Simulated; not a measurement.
**HfB: two normal modes frozen in**

A grid of calculations on HfB (Fm-3m, No. 225; 2 atoms in the cell), to see where the energy is lowest and how it rises around there.

Program: an electronic-structure code. Level of theory: DFT PBEsol, scalar-relativistic, plane waves, PAW. These are calculated values, not measurements.

2 further runs of the same task are left out: 1 that didn't finish, 1 set aside as unsound or not needed.

## (1) The structure to begin with

It takes space group Fm-3m (No. 225, cubic). The conventional cell has a = 4.620 Å, b = 4.620 Å, c = 4.620 Å, α = 90.00°, β = 90.00°, γ = 90.00°. Hf (site symmetry m-3m) has 6 B at 2.31 Å as nearest neighbours. Around B (site symmetry m-3m) lie 6 Hf at 2.31 Å.

Coordinates:

```cif
data_structure
_symmetry_space_group_name_H-M 'Fm-3m'
_symmetry_Int_Tables_number 225
_cell_length_a 4.6200
_cell_length_b 4.6200
_cell_length_c 4.6200
_cell_angle_alpha 90.000
_cell_angle_beta 90.000
_cell_angle_gamma 90.000
_cell_volume 98.61
loop_
_atom_site_label
_atom_site_type_symbol
_atom_site_symmetry_multiplicity
_atom_site_Wyckoff_symbol
_atom_site_fract_x
_atom_site_fract_y
_atom_site_fract_z
_atom_site_occupancy
Hf1 Hf 4 b 0.50000 0.00000 0.00000 1
B1 B 4 a 0.00000 0.00000 0.00000 1
```

The structure comes from the Crystallography Open Database.

## (2) Probe: one point at the start

Contents of input.yaml:

```yaml
crystal:
  lattice:
    - [0.0, 2.31, 2.31]
    - [2.31, 0.0, 2.31]
    - [2.31, 2.31, 0.0]
  atoms:
    - { symbol: Hf, position: [0.5, 0.5, 0.5] }
    - { symbol: B, position: [0.0, 0.0, 0.0] }
basis:
  ecutwfc: 520.0
kpoints:
  mp_grid: { grid: [6, 6, 6] }
hamiltonian:
  xc: pbesol
  pseudopotentials: { kind: paw }
scf:
  occupations: { method: gaussian, width: 0.1 }
output:
  forces: true
  stress: true
  eigenvalues: true
```

On the command line:

```console
dft run input.yaml --threads 1 --pin off --max-ram 2048MiB --backend cpu --events-out ev --progress --plain --runs-dir out
```

Standard output (excerpt; [...] marks lines left out):

```text
[...]
SCF converged after 6 iterations
Free energy (F): -15751.398735 eV
[...]
E sigma→0 (E₀):  -15751.394573 eV
Entropy (-TS):   -0.008324 eV (-4.162 meV/atom)
Fermi energy:    19.322710 eV
[...]
--- Forces (eV/Å), atoms counted from 1 ---
  atom   1  Hf     0.00000000    -0.00000000    -0.00000000
  atom   2  B     -0.00000000     0.00000000     0.00000000
[...]
--- Stress (GPa, compression-positive) ---
       23.537519       0.000000       0.000000
        0.000000      23.537519      -0.000000
       -0.000000       0.000000      23.537519
  P = ⅓ Tr σ = 23.5375 GPa (235.375 kbar)
--- Band table (eV; the first three rows and the last of 16) ---
  k-point 0: bands = ["-40.3283", "-8.8315", "-8.8315", "-8.8315", "9.6678", "9.6689", "9.6689", "9.6689", "9.7604", "9.7604", "9.7604", "9.9685", "21.6424", "21.6424", "21.6424", "23.5954", "23.5954", "23.5954", "23.6748"]
[...]
```

It took 1.9 s on 1 thread of Arm Neoverse N1, shared host; peak memory 0.28 GiB.

The probe gives pressure 23.5 GPa, largest force 0.00 eV/Å, gap on this mesh none (metal). With stress or forces this large, a rough relaxation on a coarse mesh goes ahead of the careful one.

## (3) Rough relaxation on the coarse mesh

input.yaml, as its differences from that of step 2:

```diff
@@ -11,3 +11,3 @@
 kpoints:
-  mp_grid: { grid: [6, 6, 6] }
+  mp_grid: { grid: [8, 8, 8] }
 hamiltonian:
@@ -21 +21,6 @@
   eigenvalues: true
+relax:
+  adjacent_minimum: "off"
+  f_tol: 0.05
+  max_steps: 80
+  cell: { stress_tol: 0.5 }
```

On the command line:

```console
dft run input.yaml --threads 1 --pin off --max-ram 2048MiB --backend cpu --events-out ev --progress --plain --runs-dir out
```

Standard output:

```text
Warning: RAYON_NUM_THREADS=1 ignored (pool sized by the plan → 1); use --threads N
Engine: dft, aarch64-unknown-linux-gnu
Pseudopotentials: kind: paw
Pseudopotential: Hf, paw, valence charge 26, recommended cutoff 420 eV (normal), Hf.paw
Pseudopotential: B, paw, valence charge 3, recommended cutoff 420 eV (normal), B.paw
Functional definition: PBEsol
  exchange = pbesol_x
  correlation = pbesol_c
Crystal: 2 atoms, lattice volume = 24.653 Å³
Basis set: ecut = 520 eV, 645 PW (Γ), exchange–correlation on 50×50×50 points (8 copies of the dense FFT grid, shifted against one another)
Bands: 19, of which v1, the nominal top of the filled ones, is band 15 counted from 1 (14 counted from 0)
Symmetry: 48 space group operations
Space group: Fm-3m (ITA 225), of the structure as read, at distance tolerance 2.9e-5 Å
k-points: 29 of 512
Non-local potential: Hf, projectors of the file, l = 0: 3, l = 1: 2, l = 2: 2, l = 3: 3
Non-local potential: B, projectors of the file, l = 0: 2, l = 1: 2, l = 2: 1
PAW form: soft (Blöchl's): semilocal exchange-correlation on the pseudo side does not see the compensation charge
PAW frozen core: Hf, regenerated for the run's functional, and the local potential with it (the file was generated under x = pbe(κ = 0.804, μ = 0.2195149727645171), c = pbe(β = 0.06672455060314922))
PAW frozen core: B, regenerated for the run's functional, and the local potential with it (the file was generated under x = pbe(κ = 0.804, μ = 0.2195149727645171), c = pbe(β = 0.06672455060314922))
PAW one-centre angular grid: Hf, 590 points (default); XC on 64 Gauss nodes
PAW one-centre angular grid: B, 110 points (default); XC on 64 Gauss nodes
Initial density: superposition of atomic densities (neutral atoms: chi_scale 0, normalization atom), corrected by the library's trained network
Initial wavefunctions: pseudopotential atomic-orbital guess
Functional: x = pbesol(κ = 0.804, μ = 0.12345679012345678), c = pbesol(β = 0.046)
SCF iter   1: F=—  HF=-15751.373056 eV  |F-HF|=—  |Δ(HF+E_count)|=         —  Δρ=6.28e-3  dr2=1.22e-2  ethr=1.77e-3  ⟨swp⟩=4.3  Hψ=2182  notcnv=0
preconditioner: auto → Kerker (q_TF=auto, 2.803 Å⁻¹)  [metal: Δε(μ)=0.053 eV  Ē_g=18.088 eV  σ=0.100 eV  W_gap=0.28  n_scr=14 (ndim 8)  ℏωp=38.9 eV  f_vac=0.000  D(μ)=1.66/eV (n_scr^D=14)]
SCF iter   2: F=—  HF=-15751.370367 eV  |F-HF|=—  |Δ(HF+E_count)|=   2.69e-3  Δρ=3.34e-3  dr2=3.44e-3  ethr=4.20e-5  ⟨swp⟩=1.2  Hψ=789  notcnv=0
SCF iter   3: F=—  HF=-15751.369567 eV  |F-HF|=—  |Δ(HF+E_count)|=   8.00e-4  Δρ=7.20e-4  dr2=1.20e-4  ethr=1.19e-5  ⟨swp⟩=2.0  Hψ=632  notcnv=0  defer=3
SCF iter   4: F=—  HF=-15751.369469 eV  |F-HF|=—  |Δ(HF+E_count)|=   9.76e-5  Δρ=3.64e-4  dr2=2.63e-5  ethr=4.13e-7  ⟨swp⟩=2.0  Hψ=945  notcnv=0  defer=3
SCF iter   5: F=—  HF=-15751.369463 eV  |F-HF|=—  |Δ(HF+E_count)|=   5.95e-6  Δρ=9.19e-5  dr2=2.00e-6  ethr=9.06e-8  ⟨swp⟩=2.0  Hψ=749  notcnv=0  defer=3
SCF iter   6: F=—  HF=-15751.369463 eV  |F-HF|=—  |Δ(HF+E_count)|=   1.10e-7  Δρ=2.23e-5  dr2=1.07e-7  ethr=6.91e-9  ⟨swp⟩=2.1  Hψ=909  notcnv=0  defer=3
SCF iter   7: F=-15751.369463 eV  HF=-15751.369463 eV  |F-HF|=8.09e-10  |Δ(HF+E_count)|=   5.43e-8  Δρ=2.81e-6  dr2=1.14e-9  ethr=3.45e-10  ⟨swp⟩=5.4  Hψ=2048  notcnv=0
SCF 1 converged in 7 iterations: F = -15751.369463 eV  dr2 = 1.14e-9
relax step   1: F+E_penalty+E_count = -15751.36946324 eV  Δ(F+E_penalty+E_count) = +0.000e0 eV  max|allowed force component| = 4.105e-29 eV/Å  Δτ_max = 0.0000 Å  P = +23.514 GPa  Ω = 24.653 Å³  (7 SCF iters, dr2 threshold 1.00e-7 eV, accepted)
Crystal: 2 atoms, lattice volume = 28.437 Å³
Basis set: ecut = 520 eV, 749 PW (Γ), exchange–correlation on 50×50×50 points (8 copies of the dense FFT grid, shifted against one another)
Initial density: handed on by an earlier stage of this run
Initial wavefunctions: those handed on with the density
iter 1 solved again at ethr=2.33e-4 eV; its pass at ethr=3.10e-3 eV (dr2=6.76e-2 eV) is discarded
SCF iter   1: F=—  HF=-15751.558638 eV  |F-HF|=—  |Δ(HF+E_count)|=         —  Δρ=1.30e-2  dr2=6.94e-2  ethr=2.33e-4  ⟨swp⟩=1.8  Hψ=3636  notcnv=0
preconditioner: auto → Kerker (q_TF=auto, 2.737 Å⁻¹)  [metal: Δε(μ)=0.038 eV  Ē_g=17.883 eV  σ=0.100 eV  W_gap=0.21  n_scr=14 (ndim 8)  ℏωp=36.2 eV  f_vac=0.000  D(μ)=1.80/eV (n_scr^D=14)]
SCF iter   2: F=—  HF=-15751.541724 eV  |F-HF|=—  |Δ(HF+E_count)|=   1.69e-2  Δρ=5.93e-3  dr2=1.44e-2  ethr=2.33e-4  ⟨swp⟩=2.8  Hψ=1047  notcnv=0
SCF iter   3: F=—  HF=-15751.538544 eV  |F-HF|=—  |Δ(HF+E_count)|=   3.18e-3  Δρ=1.64e-3  dr2=8.89e-4  ethr=4.96e-5  ⟨swp⟩=2.0  Hψ=865  notcnv=0
SCF iter   4: F=—  HF=-15751.537774 eV  |F-HF|=—  |Δ(HF+E_count)|=   7.70e-4  Δρ=9.27e-4  dr2=2.38e-4  ethr=3.07e-6  ⟨swp⟩=2.0  Hψ=970  notcnv=0
SCF iter   5: F=—  HF=-15751.537727 eV  |F-HF|=—  |Δ(HF+E_count)|=   4.73e-5  Δρ=1.52e-4  dr2=5.32e-6  ethr=8.21e-7  ⟨swp⟩=2.0  Hψ=911  notcnv=0
SCF iter   6: F=—  HF=-15751.537750 eV  |F-HF|=—  |Δ(HF+E_count)|=   2.35e-5  Δρ=9.16e-5  dr2=2.53e-6  ethr=1.84e-8  ⟨swp⟩=2.7  Hψ=949  notcnv=0
SCF iter   7: F=-15751.537750 eV  HF=-15751.537750 eV  |F-HF|=2.97e-8  |Δ(HF+E_count)|=   1.22e-7  Δρ=2.35e-5  dr2=9.13e-8  ethr=6.90e-10  ⟨swp⟩=6.2  Hψ=3388  notcnv=0
SCF 2 converged in 7 iterations: F = -15751.537750 eV  dr2 = 9.13e-8
relax step   2: F+E_penalty+E_count = -15751.53775032 eV  Δ(F+E_penalty+E_count) = -1.683e-1 eV  max|allowed force component| = 1.722e-29 eV/Å  Δτ_max = 0.0000 Å  P = -5.963 GPa  Ω = 28.437 Å³  energy of the carried Pulay correction = -2.075e-4 eV  (7 SCF iters, dr2 threshold 2.00e-7 eV, accepted)
Crystal: 2 atoms, lattice volume = 27.581 Å³
Basis set: ecut = 520 eV, 725 PW (Γ), exchange–correlation on 50×50×50 points (8 copies of the dense FFT grid, shifted against one another)
iter 1 solved again at ethr=8.72e-6 eV; its pass at ethr=3.10e-3 eV (dr2=2.53e-3 eV) is discarded
SCF iter   1: F=—  HF=-15751.557280 eV  |F-HF|=—  |Δ(HF+E_count)|=         —  Δρ=2.58e-3  dr2=2.52e-3  ethr=8.72e-6  ⟨swp⟩=2.0  Hψ=3429  notcnv=0
preconditioner: auto → Kerker (q_TF=auto, 2.751 Å⁻¹)  [metal: Δε(μ)=0.095 eV  Ē_g=17.750 eV  σ=0.100 eV  W_gap=0.50  n_scr=14 (ndim 8)  ℏωp=36.7 eV  f_vac=0.000  D(μ)=1.61/eV (n_scr^D=14)]
SCF iter   2: F=—  HF=-15751.556673 eV  |F-HF|=—  |Δ(HF+E_count)|=   6.07e-4  Δρ=1.19e-3  dr2=5.35e-4  ethr=8.68e-6  ⟨swp⟩=2.7  Hψ=904  notcnv=0
SCF iter   3: F=—  HF=-15751.556554 eV  |F-HF|=—  |Δ(HF+E_count)|=   1.20e-4  Δρ=3.47e-4  dr2=3.81e-5  ethr=1.84e-6  ⟨swp⟩=2.0  Hψ=844  notcnv=0
SCF iter   4: F=—  HF=-15751.556520 eV  |F-HF|=—  |Δ(HF+E_count)|=   3.34e-5  Δρ=1.84e-4  dr2=9.24e-6  ethr=1.31e-7  ⟨swp⟩=2.0  Hψ=968  notcnv=0
SCF iter   5: F=—  HF=-15751.556518 eV  |F-HF|=—  |Δ(HF+E_count)|=   2.26e-6  Δρ=2.73e-5  dr2=1.89e-7  ethr=6.90e-10  ⟨swp⟩=5.2  Hψ=3198  notcnv=0
SCF iter   6: F=—  HF=-15751.556519 eV  |F-HF|=—  |Δ(HF+E_count)|=   7.35e-7  Δρ=1.76e-5  dr2=8.89e-8  ethr=6.51e-10  ⟨swp⟩=6.0  Hψ=2542  notcnv=0
SCF iter   7: F=-15751.556519 eV  HF=-15751.556519 eV  |F-HF|=6.29e-10  |Δ(HF+E_count)|=   7.46e-9  Δρ=4.55e-6  dr2=3.35e-9  ethr=3.06e-10  ⟨swp⟩=5.3  Hψ=2264  notcnv=0
SCF 3 converged in 7 iterations: F = -15751.556519 eV  dr2 = 3.35e-9
relax step   3: F+E_penalty+E_count = -15751.55651866 eV  Δ(F+E_penalty+E_count) = -1.877e-2 eV  max|allowed force component| = 9.756e-29 eV/Å  Δτ_max = 0.0000 Å  P = -0.916 GPa  Ω = 27.581 Å³  energy of the carried Pulay correction = -1.632e-4 eV  (7 SCF iters, dr2 threshold 2.00e-7 eV, accepted)
Crystal: 2 atoms, lattice volume = 27.431 Å³
iter 1 solved again at ethr=2.85e-7 eV; its pass at ethr=3.10e-3 eV (dr2=8.26e-5 eV) is discarded
SCF iter   1: F=—  HF=-15751.556958 eV  |F-HF|=—  |Δ(HF+E_count)|=         —  Δρ=4.71e-4  dr2=8.36e-5  ethr=2.85e-7  ⟨swp⟩=2.0  Hψ=3091  notcnv=0
preconditioner: auto → Kerker (q_TF=auto, 2.754 Å⁻¹)  [metal: Δε(μ)=0.088 eV  Ē_g=17.788 eV  σ=0.100 eV  W_gap=0.47  n_scr=14 (ndim 8)  ℏωp=36.8 eV  f_vac=0.000  D(μ)=1.62/eV (n_scr^D=14)]
SCF iter   2: F=—  HF=-15751.556939 eV  |F-HF|=—  |Δ(HF+E_count)|=   1.91e-5  Δρ=2.19e-4  dr2=1.82e-5  ethr=2.85e-7  ⟨swp⟩=2.6  Hψ=836  notcnv=0
SCF iter   3: F=—  HF=-15751.556935 eV  |F-HF|=—  |Δ(HF+E_count)|=   4.12e-6  Δρ=5.43e-5  dr2=9.18e-7  ethr=6.27e-8  ⟨swp⟩=2.0  Hψ=844  notcnv=0
SCF iter   4: F=—  HF=-15751.556934 eV  |F-HF|=—  |Δ(HF+E_count)|=   8.13e-7  Δρ=3.63e-5  dr2=3.48e-7  ethr=6.90e-10  ⟨swp⟩=7.5  Hψ=3056  notcnv=0
SCF iter   5: F=-15751.556934 eV  HF=-15751.556934 eV  |F-HF|=3.35e-9  |Δ(HF+E_count)|=   8.31e-8  Δρ=1.20e-5  dr2=2.06e-8  ethr=6.90e-10  ⟨swp⟩=4.8  Hψ=2007  notcnv=0
SCF 4 converged in 5 iterations: F = -15751.556934 eV  dr2 = 2.06e-8
relax step   4: F+E_penalty+E_count = -15751.55693393 eV  Δ(F+E_penalty+E_count) = -4.153e-4 eV  max|allowed force component| = 2.774e-29 eV/Å  Δτ_max = 0.0000 Å  P = +0.049 GPa  Ω = 27.431 Å³  energy of the carried Pulay correction = -1.552e-4 eV  (5 SCF iters, dr2 threshold 2.00e-7 eV, accepted)
Basis set: ecut = 520 eV, 725 PW (Γ), exchange–correlation on 54×54×54 points (8 copies of the dense FFT grid, shifted against one another)
Initial wavefunctions: pseudopotential atomic-orbital guess (no wavefunctions were taken with the density)
iter 1 solved again at ethr=5.36e-9 eV; its pass at ethr=3.10e-3 eV (dr2=1.55e-6 eV) is discarded
SCF iter   1: F=—  HF=-15751.557145 eV  |F-HF|=—  |Δ(HF+E_count)|=         —  Δρ=5.84e-5  dr2=7.09e-8  ethr=5.36e-9  ⟨swp⟩=3.1  Hψ=3910  notcnv=0
preconditioner: auto → Kerker (q_TF=auto, 2.754 Å⁻¹)  [metal: Δε(μ)=0.086 eV  Ē_g=17.794 eV  σ=0.100 eV  W_gap=0.46  n_scr=14 (ndim 8)  ℏωp=36.8 eV  f_vac=0.000  D(μ)=1.62/eV (n_scr^D=14)]
SCF iter   2: F=—  HF=-15751.557144 eV  |F-HF|=—  |Δ(HF+E_count)|=   1.06e-6  Δρ=3.72e-5  dr2=1.19e-7  ethr=2.45e-10  ⟨swp⟩=2.1  Hψ=971  notcnv=0
SCF iter   3: F=—  HF=-15751.557144 eV  |F-HF|=—  |Δ(HF+E_count)|=   4.17e-8  Δρ=2.26e-5  dr2=2.57e-8  ethr=2.45e-10  ⟨swp⟩=2.0  Hψ=960  notcnv=0
SCF iter   4: F=—  HF=-15751.557144 eV  |F-HF|=—  |Δ(HF+E_count)|=   8.06e-9  Δρ=1.76e-6  dr2=3.10e-10  ethr=6.90e-12  ⟨swp⟩=3.0  Hψ=2313  notcnv=0
SCF iter   5: F=-15751.557144 eV  HF=-15751.557144 eV  |F-HF|=1.82e-12  |Δ(HF+E_count)|=  5.07e-10  Δρ=3.95e-7  dr2=8.34e-12  ethr=1.07e-12  ⟨swp⟩=4.0  Hψ=1756  notcnv=0
SCF 5 converged in 5 iterations: F = -15751.557144 eV  dr2 = 8.34e-12
relax step   5: F+E_penalty+E_count = -15751.55714394 eV  Δ(F+E_penalty+E_count) = -2.100e-4 eV  max|allowed force component| = 1.263e-29 eV/Å  Δτ_max = 0.0000 Å  P = +0.059 GPa  Ω = 27.431 Å³  stress off target by 5.88e-2 GPa  SCF on the basis re-selected at this cell (its energy is not comparable with the rows above)  (5 SCF iters)
basis re-selected at this cell: Δ(F+E_penalty+E_count) = -2.100e-4 eV, ΔP = +0.010 GPa vs the last step (what re-selecting the basis moved, of the pressure what is left beyond the Pulay correction that the steps carried, after the strain that the cell walked since its last selection, with what the two solves' SCF thresholds leave and, on support functions, any second-order correction that the steps lacked; it is no measure of the basis error at this ecutwfc). The dense FFT grid was sized anew with the basis: this SCF ran on 27×27×27 points, the steps before it on 25×25×25, so part of this shift can come from that change (see relax.cell in the input reference). This SCF's stress stands 5.88e-2 GPa from its target on what of the cell is left free (relax.cell.stress_tol is 5.00e-1 GPa) and its largest allowed force component is 1.26e-29 eV/Å (relax.f_tol is 5.00e-2 eV/Å): within both
SCF converged after 5 iterations
Free energy (F): -15751.557144 eV
Harris-Foulkes:  -15751.557144 eV  (|F-HF|=1.82e-12)
Internal energy: -15751.549039 eV  (E = F + TS)
E sigma→0 (E₀):  -15751.553091 eV
Entropy (-TS):   -0.008105 eV (-4.053 meV/atom)
Fermi energy:    17.466392 eV
--- Per-component energies (eV) ---
  E_band       = 46.027603
  E_kinetic    = 471.020456
  E_local      = -5302.242768  (includes V_loc(G=0)·N_el)
  E_nonlocal   = -1225.153801
  E_hartree    = 2495.553346
  E_xc         = -329.756251
  E_vxc        = -304.211871  (∫ρ·V_xc dr)
  E_paw        = -6883.343774  (= ΣΔE_a)
  E_vpaw       = 1415.508766  (= ΣTr[D̂ρ^β])
  E_aug_tail   = -0.000002  (compensation charges beyond the density's cutoff)
  E_ewald      = -4978.892047
  E_core_change = 1.265803  (= ΣΔE_core)
  E_smearing   = -0.008105  (= −TS)
  E_closure    = 0.000000  (closes the sum)
  Σ components = -15751.557144   (vs F -15751.557144, Δ=0.00e0)
--- Forces (eV/Å), atoms counted from 1 ---
  atom   1  Hf     0.00000000    -0.00000000    -0.00000000
  atom   2  B     -0.00000000     0.00000000    -0.00000000
  max |Σ_I F_I| component: 2.52e-29 eV/Å
--- Stress (GPa, compression-positive) ---
        0.058807      -0.000000      -0.000000
       -0.000000       0.058807      -0.000000
       -0.000000      -0.000000       0.058807
  P = ⅓ Tr σ = 0.0588 GPa (0.588 kbar)
--- Band table (eV; the first three rows and the last of 29) ---
  k-point 0: bands = ["-42.9275", "-11.4496", "-11.4496", "-11.4496", "7.0565", "7.0679", "7.0679", "7.0679", "7.1265", "7.1265", "7.1265", "8.1913", "19.4175", "19.4175", "19.4175", "21.1442", "21.1442", "21.1442", "21.1711"]
  k-point 1: bands = ["-42.9236", "-11.5252", "-11.4578", "-11.4578", "7.0603", "7.0657", "7.0742", "7.0742", "7.1200", "7.1200", "7.1268", "8.5843", "18.2645", "18.8306", "18.8306", "20.1276", "20.1276", "21.6186", "23.5621"]
  k-point 2: bands = ["-42.9141", "-11.7031", "-11.4774", "-11.4774", "7.0565", "7.0752", "7.0887", "7.0887", "7.1064", "7.1064", "7.1274", "9.6638", "16.4208", "17.4238", "17.4238", "21.0401", "21.0401", "22.1132", "26.2672"]
  k-point 28: bands = ["-42.8916", "-11.7653", "-11.7653", "-11.6302", "7.0838", "7.0858", "7.0858", "7.0978", "7.1017", "7.1069", "7.1069", "11.9132", "16.0283", "16.0283", "16.1630", "22.3893", "22.3893", "24.3037", "24.3582"]
--- Relaxed structure (4 steps of the walk, 4 accepted, 1 SCFs on fresh bases) ---
  F+E_penalty+E_count = -15751.55714394 eV   max|allowed force component| = 1.263e-29 eV/Å   (the final SCF, on the basis selected at the relaxed cell)
  cell:  # Å, volume = 27.4308 Å³
    - [3.0785202825310973e-33, 2.3936993068480343, 2.3936993068480343]
    - [2.3936993068480343, 6.582185669056922e-34, 2.3936993068480343]
    - [2.3936993068480343, 2.3936993068480343, 1.2993198683883754e-33]
  atoms:
    - { symbol: Hf, position: [0.5, 0.5, 0.5] }
    - { symbol: B, position: [-1.1290173735908841e-35, 7.816274124824456e-36, 1.5632548249772109e-35] }
```

Run time: 13 s. Hardware: 1 thread of Arm Neoverse N1, shared host; peak memory 0.31 GiB.

Step by step:

```
step  E - E(step 1) (eV/cell)  largest force component (eV/Å)  pressure (GPa)  volume (Å³)
   1                   0.0000                          0.0000           23.51        24.65
   2                  -0.1683                          0.0000           -5.96        28.44
   3                  -0.1871                          0.0000           -0.92        27.58
   4                  -0.1875                          0.0000            0.05        27.43
   5                  -0.1877                          0.0000            0.06        27.43
```

Step 1 is the start. Step 5 repeats the geometry before it on a plane-wave basis chosen anew for that cell, so its energy need not be comparable with the rows above.

Lengths and angles in the start's conventional setting:

|  | before | after | change |
| --- | --- | --- | --- |
| a (Å) | 4.620 | 4.787 | +3.6 % |
| b (Å) | 4.620 | 4.787 | +3.6 % |
| c (Å) | 4.620 | 4.787 | +3.6 % |
| volume (Å³/atom) | 12.33 | 13.72 | +11.3 % |
| shortest distance (Å) | 2.310 | 2.394 | +3.6 % |
| space group (0.01 Å) | Fm-3m | Fm-3m | same |

Forces and stress were held to the start's 48 operations: a distortion of lower symmetry was not tested.

## (4) Full relaxation

Contents of input.yaml:

```yaml
crystal:
  lattice:
    - [0.0, 2.3936993068, 2.3936993068]
    - [2.3936993068, 0.0, 2.3936993068]
    - [2.3936993068, 2.3936993068, 0.0]
  atoms:
    - { symbol: Hf, position: [0.5, 0.5, 0.5] }
    - { symbol: B, position: [0.0, 0.0, 0.0] }
basis:
  ecutwfc: 520.0
kpoints:
  mp_grid: { grid: [16, 16, 16] }
hamiltonian:
  xc: pbesol
  pseudopotentials: { kind: paw }
scf:
  occupations: { method: gaussian, width: 0.1 }
output:
  forces: true
  stress: true
  eigenvalues: true
relax:
  adjacent_minimum: "off"
  f_tol: 0.005
  max_steps: 80
  cell: { stress_tol: 0.05 }
```

On the command line:

```console
dft run input.yaml --threads 1 --pin off --max-ram 2048MiB --backend cpu --events-out ev --progress --plain --runs-dir out
```

Standard output (excerpt; [...] marks lines left out):

```text
Warning: RAYON_NUM_THREADS=1 ignored (pool sized by the plan → 1); use --threads N
[...]
[... 4 set-up lines as earlier in the session ...]
[...]
Crystal: 2 atoms, lattice volume = 27.431 Å³
[...]
--- Relaxed structure (1 steps of the walk, 1 accepted, 1 SCFs on fresh bases) ---
  F+E_penalty+E_count = -15751.56829151 eV   max|allowed force component| = 3.565e-29 eV/Å   (the final SCF, on the basis selected at the relaxed cell)
  cell:  # Å, volume = 27.4308 Å³
    - [0.0, 2.3936993068, 2.3936993068]
    - [2.3936993068, 0.0, 2.3936993068]
    - [2.3936993068, 2.3936993068, 0.0]
  atoms:
    - { symbol: Hf, position: [0.5, 0.5, 0.5] }
    - { symbol: B, position: [0.0, 0.0, 0.0] }
```

It took 23 s on 1 thread of Arm Neoverse N1, shared host; peak memory 0.39 GiB.

Step by step:

```csv
step,E - E(step 1) (eV/cell),largest force component (eV/Å),pressure (GPa),volume (Å³)
1,0.0000,0.0000,0.00,27.43
2,0.0000,0.0000,0.00,27.43
```

Step 1 is the start. Step 2 repeats the geometry before it on a plane-wave basis chosen anew for that cell, so its energy need not be comparable with the rows above.

Lengths and angles in the start's conventional setting:

|  | before | after | change |
| --- | --- | --- | --- |
| a (Å) | 4.787 | 4.787 | 0.0 % |
| b (Å) | 4.787 | 4.787 | 0.0 % |
| c (Å) | 4.787 | 4.787 | 0.0 % |
| volume (Å³/atom) | 13.72 | 13.72 | 0.0 % |
| shortest distance (Å) | 2.394 | 2.394 | 0.0 % |
| space group (0.01 Å) | Fm-3m | Fm-3m | same |

Forces and stress were held to the start's 48 operations: a distortion of lower symmetry was not tested.

[end of part 1 of 3]
